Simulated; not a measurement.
# Al2Cu: trial inputs, part 2 of 2

The task: vary one input for Al2Cu at random, run each variation, and where one fails, undo its changes one group at a time.

DFT PBE, scalar-relativistic, plane waves, PAW for the reference; the trials change it, as their inputs show.

These settings were drawn at random to show what each does; none of the numbers is a converged property of the crystal.

The input of step 2, to which the differences refer:

```yaml
crystal:
  lattice:
    - [4.105182, 0.0, 0.0]
    - [0.0, 4.105182, 0.0]
    - [0.0, 0.0, 2.891313]
  atoms:
    - { symbol: Al, position: [0.5, 0.0, 0.5] }
    - { symbol: Al, position: [0.0, 0.5, 0.5] }
    - { symbol: Cu, position: [0.0, 0.0, 0.0] }
basis:
  ecutwfc: 420
kpoints:
  mp_grid: { grid: [4, 4, 6] }
hamiltonian:
  xc: pbe
scf:
  occupations: { method: gaussian, width: 0.1 }
output:
  forces: true
  stress: true
  eigenvalues: true
```

## 7. Trial 4, with the mixing set back

Input file input.yaml:

```yaml
crystal:
  lattice:
    - [4.105182, 0.0, 0.0]
    - [0.0, 4.105182, 0.0]
    - [0.0, 0.0, 2.891313]
  atoms:
    - { symbol: Al, position: [0.5, 0.0, 0.5] }
    - { symbol: Al, position: [0.0, 0.5, 0.5] }
    - { symbol: Cu, position: [0.0, 0.0, 0.0] }
basis:
  ecutwfc: 420
kpoints:
  mp_grid: { grid: [2, 2, 2] }
hamiltonian:
  xc: lda
  hubbard:
    sites: [{ species: Cu, l: d, u: 4.5, j: 1.0 }]
    projectors: atomic
scf:
  occupations: { method: tetrahedron_uncorrected }
  max_iter: 66
output:
  forces: false
  stress: false
  eigenvalues: true
```

Started as:

```bash
$ dft run input.yaml --threads 1 --pin off --max-ram 1331MiB --backend cpu --events-out ev --progress --plain --runs-dir out
```

What it wrote, shortened:

```text
Warning: RAYON_NUM_THREADS=1 ignored (pool sized by the plan → 1); use --threads N
band count auto-derived: 21 (N_el = 25.0; filled up to band 13; 17 by the electrons, moments and atoms)
[...]
Pseudopotentials: kind: paw
Pseudopotential: Al, paw, valence charge 3, recommended cutoff 420 eV (normal), Al.paw
Pseudopotential: Cu, paw, valence charge 19, recommended cutoff 420 eV (normal), Cu.paw
Functional definition: SPW92
[...]
Crystal: 3 atoms, lattice volume = 48.726 Å³
Basis set: ecut = 420 eV, 945 PW (Γ)
Bands: 21, of which v1, the nominal top of the filled ones, is band 13 counted from 1 (12 counted from 0)
Symmetry: 16 space group operations
Space group: P4/mmm (ITA 123), of the structure as read, at distance tolerance 3.7e-5 Å
k-points: 6 of 8
[...]
SCF iter   1: F=—  HF=-7583.208125 eV  |F-HF|=—  |Δ(HF+E_count)|=         —  Δρ=2.48e-1  dr2=2.09e1  ethr=3.10e-3  ⟨swp⟩=6.3  Hψ=646  notcnv=0
[...]
SCF iter  10: F=-7580.328182 eV  HF=-7580.328182 eV  |F-HF|=7.34e-9  |Δ(HF+E_count)|=   1.26e-7  Δρ=6.23e-6  dr2=1.77e-8  ethr=4.00e-10  ⟨swp⟩=3.0  Hψ=402  notcnv=0
[...]
SCF converged after 10 iterations
Free energy (F): -7580.328182 eV
[...]
E sigma→0 (E₀):  -7580.328182 eV
Entropy (-TS):   -0.365554 eV (-121.851 meV/atom)
Fermi energy:    8.820039 eV
[...]
--- DFT+U+J on-site energies (Liechtenstein; fll double counting; per corrected site; eV) ---
  site 2 (l=d): U=4.5000  J=1.0000  Tr N=9.8665  E_int=177.657641  E_dc=177.427460  E_U=0.230181
--- Band table (eV; the first three rows and the last of 6) ---
  k-point 0: bands = ["-103.9770", "-61.7811", "-61.7746", "-61.7746", "-1.3870", "2.2034", "2.5643", "3.3003", "3.5537", "3.5537", "6.7742", "6.7742", "8.9003", "9.9099", "15.0230", "15.1878", "15.1878", "16.1555", "16.2725", "21.3131", "21.4200"]
[...]
Occupation matrices written to <dir>
```

Run time: 1.7 s. Hardware: 1 thread of an x86-64 CPU, shared host; peak memory 0.26 GiB.

The run converges in 10 SCF iterations on 6 irreducible k-points: no gap on the mesh. It warns that the count of filled bands differs between k-points. Under a U the state reached may not be the lowest.

## 8. Trial 5

Edit input.yaml of step 2 so:

```diff
@@ -15,4 +15,7 @@
   xc: pbe
+  hubbard:
+    sites: [{ species: Cu, l: d, u_eff: 2.3 }]
+    projectors: ortho-atomic
 scf:
-  occupations: { method: gaussian, width: 0.1 }
+  occupations: { method: fermi_dirac, width: 0.02 }
 output:
```

Started as:

```bash
$ dft run input.yaml --threads 1 --pin off --max-ram 1331MiB --backend cpu --events-out ev --progress --plain --runs-dir out
```

What it wrote, shortened:

```text
Warning: RAYON_NUM_THREADS=1 ignored (pool sized by the plan → 1); use --threads N
[...]
Pseudopotentials: kind: paw
Pseudopotential: Al, paw, valence charge 3, recommended cutoff 420 eV (normal), Al.paw
Pseudopotential: Cu, paw, valence charge 19, recommended cutoff 420 eV (normal), Cu.paw
Functional definition: PBE
[...]
Crystal: 3 atoms, lattice volume = 48.726 Å³
Basis set: ecut = 420 eV, 945 PW (Γ), exchange–correlation on 60×60×40 points (8 copies of the dense FFT grid, shifted against one another)
Bands: 17, of which v1, the nominal top of the filled ones, is band 13 counted from 1 (12 counted from 0)
Symmetry: 16 space group operations
Space group: P4/mmm (ITA 123), of the structure as read, at distance tolerance 3.7e-5 Å
k-points: 24 of 96
[...]
SCF iter   1: F=—  HF=-7702.179373 eV  |F-HF|=—  |Δ(HF+E_count)|=         —  Δρ=2.24e-1  dr2=1.77e1  ethr=3.10e-3  ⟨swp⟩=5.8  Hψ=2055  notcnv=0
[...]
SCF iter  10: F=-7699.924620 eV  HF=-7699.924620 eV  |F-HF|=6.74e-8  |Δ(HF+E_count)|=   6.00e-7  Δρ=1.54e-5  dr2=7.64e-8  ethr=4.00e-10  ⟨swp⟩=4.4  Hψ=1669  notcnv=0
[...]
SCF converged after 10 iterations
Free energy (F): -7699.924620 eV
[...]
E sigma→0 (E₀):  -7699.924220 eV
Entropy (-TS):   -0.000800 eV (-0.267 meV/atom)
Fermi energy:    9.180963 eV
[...]
--- Forces (eV/Å), atoms counted from 1 ---
  atom   1  Al    -0.00000000     0.00000000     0.00000000
  atom   2  Al     0.00000000     0.00000000     0.00000000
  atom   3  Cu    -0.00000000     0.00000000     0.00000000
[...]
--- Stress (GPa, compression-positive) ---
       -0.621181       0.000000       0.000000
        0.000000      -0.621181       0.000000
        0.000000       0.000000       2.951678
  P = ⅓ Tr σ = 0.5698 GPa (5.698 kbar)
--- Band table (eV; the first three rows and the last of 24) ---
  k-point 0: bands = ["-104.3094", "-61.6838", "-61.6838", "-61.6538", "-1.1894", "3.3031", "3.6773", "4.3295", "4.5912", "4.5912", "6.9650", "6.9650", "9.1611", "10.2516", "15.2883", "15.4931", "15.4931"]
[...]
Occupation matrices written to <dir>
```

Run time: 3.7 s. Hardware: 1 thread of an x86-64 CPU, shared host; peak memory 0.32 GiB.

The run converges in 10 SCF iterations on 24 irreducible k-points: pressure 0.57 GPa, no gap on the mesh. It warns that the count of filled bands differs between k-points. Under a U the state reached may not be the lowest.

## 9. Trial 6

Edit input.yaml of step 2 so:

```diff
@@ -9,4 +9,3 @@
     - { symbol: Cu, position: [0.0, 0.0, 0.0] }
-basis:
-  ecutwfc: 420
+basis: {}
 kpoints:
@@ -15,2 +14,3 @@
   xc: pbe
+  pseudopotentials: { kind: nc }
 scf:
@@ -18,4 +18,5 @@
 output:
-  forces: true
-  stress: true
+  forces: false
+  stress: false
   eigenvalues: true
+accuracy: low
```

Started as:

```bash
$ dft run input.yaml --threads 1 --pin off --max-ram 1331MiB --backend cpu --events-out ev --progress --plain --runs-dir out
```

What it wrote, shortened:

```text
[...]
SCF converged after 10 iterations
Free energy (F): -5498.279960 eV
[...]
E sigma→0 (E₀):  -5498.279129 eV
Entropy (-TS):   -0.001661 eV (-0.554 meV/atom)
Fermi energy:    9.419896 eV
[...]
--- Band table (eV; the first three rows and the last of 24) ---
  k-point 0: bands = ["-104.5858", "-61.9654", "-61.9654", "-61.9312", "-1.0791", "4.0738", "4.6243", "5.2758", "5.4700", "5.4700", "7.0807", "7.0807", "9.3859", "10.3647", "15.3996", "15.6209", "15.6209"]
[...]
settings of this run that can trade accuracy for cost: basis.ecutrho_ratio < 4; accuracy: low. Do not mix this run's numbers with those of runs without the same settings; the input reference describes each key
```

It took 15 s on 1 thread of an x86-64 CPU, shared host; peak memory 0.35 GiB.

The run converges in 10 SCF iterations on 24 irreducible k-points: no gap on the mesh.

## 10. Trial 7

Input file input.yaml:

```yaml
crystal:
  lattice:
    - [3.9664434039, 0.0, 0.0]
    - [0.0, 3.9664434039, 0.0]
    - [0.0, 0.0, 2.7935982807]
  atoms:
    - { symbol: Al, position: [0.5, 0.0, 0.5] }
    - { symbol: Al, position: [0.0, 0.5, 0.5] }
    - { symbol: Cu, position: [0.0, 0.0, 0.0] }
  symmetry: { tolerance: 0.01 }
basis:
  ecutwfc: 30
kpoints:
  mp_grid: { grid: [4, 4, 6] }
hamiltonian:
  xc: pbe
scf:
  occupations: { method: fixed, width: 0.1 }
  max_iter: 51
output:
  forces: true
  stress: true
  eigenvalues: true
```

Started as:

```bash
$ dft run input.yaml --threads 1 --pin off --max-ram 1331MiB --backend cpu --events-out ev --progress --plain --runs-dir out
```

What it wrote:

```text
Error: inconsistent input (scf.occupations.method, magnetization): a σ = 0 step fill (method: fixed, or a smearing width below the step floor) cannot realise an odd electron count (25) without a locked total moment — the per-k integer fill puts the same N_el/2 bands in each spin channel; set magnetization.spin_polarized: true with magnetization.spin_locking.lock_magnetization: hard and an odd magnetization.initial_magnetization (the unpaired electron then fills one channel), or use a smearing method with a finite width, such as fermi_dirac
```

It took 0.2 s on 1 thread, shared host; peak memory 0.08 GiB.

The program refuses the input.

## 11. Trial 7, with the occupations set back

Edit input.yaml of step 10 so:

```diff
@@ -17,3 +17,3 @@
 scf:
-  occupations: { method: fixed, width: 0.1 }
+  occupations: { method: gaussian, width: 0.1 }
   max_iter: 51
```

Started as:

```bash
$ dft run input.yaml --threads 1 --pin off --max-ram 1331MiB --backend cpu --events-out ev --progress --plain --runs-dir out
```

What it wrote:

```text
Error: inconsistent input (basis.ecutwfc, kpoints): the smallest per-k basis holds n_pw = 12 plane waves (k-point 8, counted from 0 among those solved) but the deck needs at least 14 band(s) per channel, and no run solves more bands than the smallest per-k basis has plane waves; raise basis.ecutwfc until the smallest per-k basis, which caps the automatic band count, holds at least 14 plane waves
```

Run time: 0.17 s. Hardware: 1 thread, shared host; peak memory 0.08 GiB.

The program refuses the input.

## 12. Trial 7, with the wavefunction cutoff set back

Edit input.yaml of step 11 so:

```diff
@@ -11,3 +11,3 @@
 basis:
-  ecutwfc: 30
+  ecutwfc: 420
 kpoints:
```

Started as:

```bash
$ dft run input.yaml --threads 1 --pin off --max-ram 1331MiB --backend cpu --events-out ev --progress --plain --runs-dir out
```

What it wrote, shortened:

```text
[...]
SCF converged after 6 iterations
Free energy (F): -7700.064796 eV
[...]
E sigma→0 (E₀):  -7700.063209 eV
Entropy (-TS):   -0.003173 eV (-1.058 meV/atom)
Fermi energy:    10.786144 eV
[...]
--- Forces (eV/Å), atoms counted from 1 ---
  atom   1  Al     0.00000000    -0.00000000    -0.00000000
  atom   2  Al     0.00000000     0.00000000     0.00000000
  atom   3  Cu     0.00000000     0.00000000     0.00000000
[...]
--- Stress (GPa, compression-positive) ---
       10.938179       0.000000       0.000000
        0.000000      10.938179       0.000000
        0.000000       0.000000      15.227737
  P = ⅓ Tr σ = 12.3680 GPa (123.680 kbar)
--- Band table (eV; the first three rows and the last of 24) ---
  k-point 0: bands = ["-103.7581", "-61.1205", "-61.1205", "-61.0863", "-0.5654", "4.8181", "5.2665", "6.0368", "6.2864", "6.2864", "8.0705", "8.0705", "10.9519", "11.5142", "17.1426", "17.3653", "17.3653"]
[...]
```

It took 2.8 s on 1 thread of an x86-64 CPU, shared host; peak memory 0.31 GiB.

The run converges in 6 SCF iterations on 24 irreducible k-points: energy 59.3 meV per atom above the reference, pressure 12.37 GPa, no gap on the mesh.

## 13. The trials side by side

What follows sums up all 2 parts.

```
trial                                                                                      keys drawn  first outcome                                  set back  last run, energy against the reference (per atom)  its CPU time
    1                                                           the wavefunction cutoff, the k-points      converged                                      none                                           83.6 meV         2.4 s
    2                                                   the Hubbard term, the structure, the k-points      converged                                      none                                                n/a         1.9 s
    3                                                                                  the functional      converged                                      none                                                n/a         2.3 s
    4  the Hubbard term, the k-points, the mixing, the occupations, the outputs asked, the functional        refused                                the mixing                                                n/a         1.6 s
    5                                                               the Hubbard term, the occupations      converged                                      none                                                n/a         3.7 s
    6                                   the outputs asked, the potentials, the grid and accuracy keys      converged                                      none                                                n/a          15 s
    7                      the structure, the wavefunction cutoff, the occupations, the symmetry keys        refused  the occupations, the wavefunction cutoff                                           59.3 meV         2.8 s
```

Of the 7 drawn inputs in this table 5 converged at once. Energies (at zero smearing) are compared only where functional, U, dispersion, potentials, charge, fields and number of atoms are the reference's. Settings here are deliberately varied, not converged.
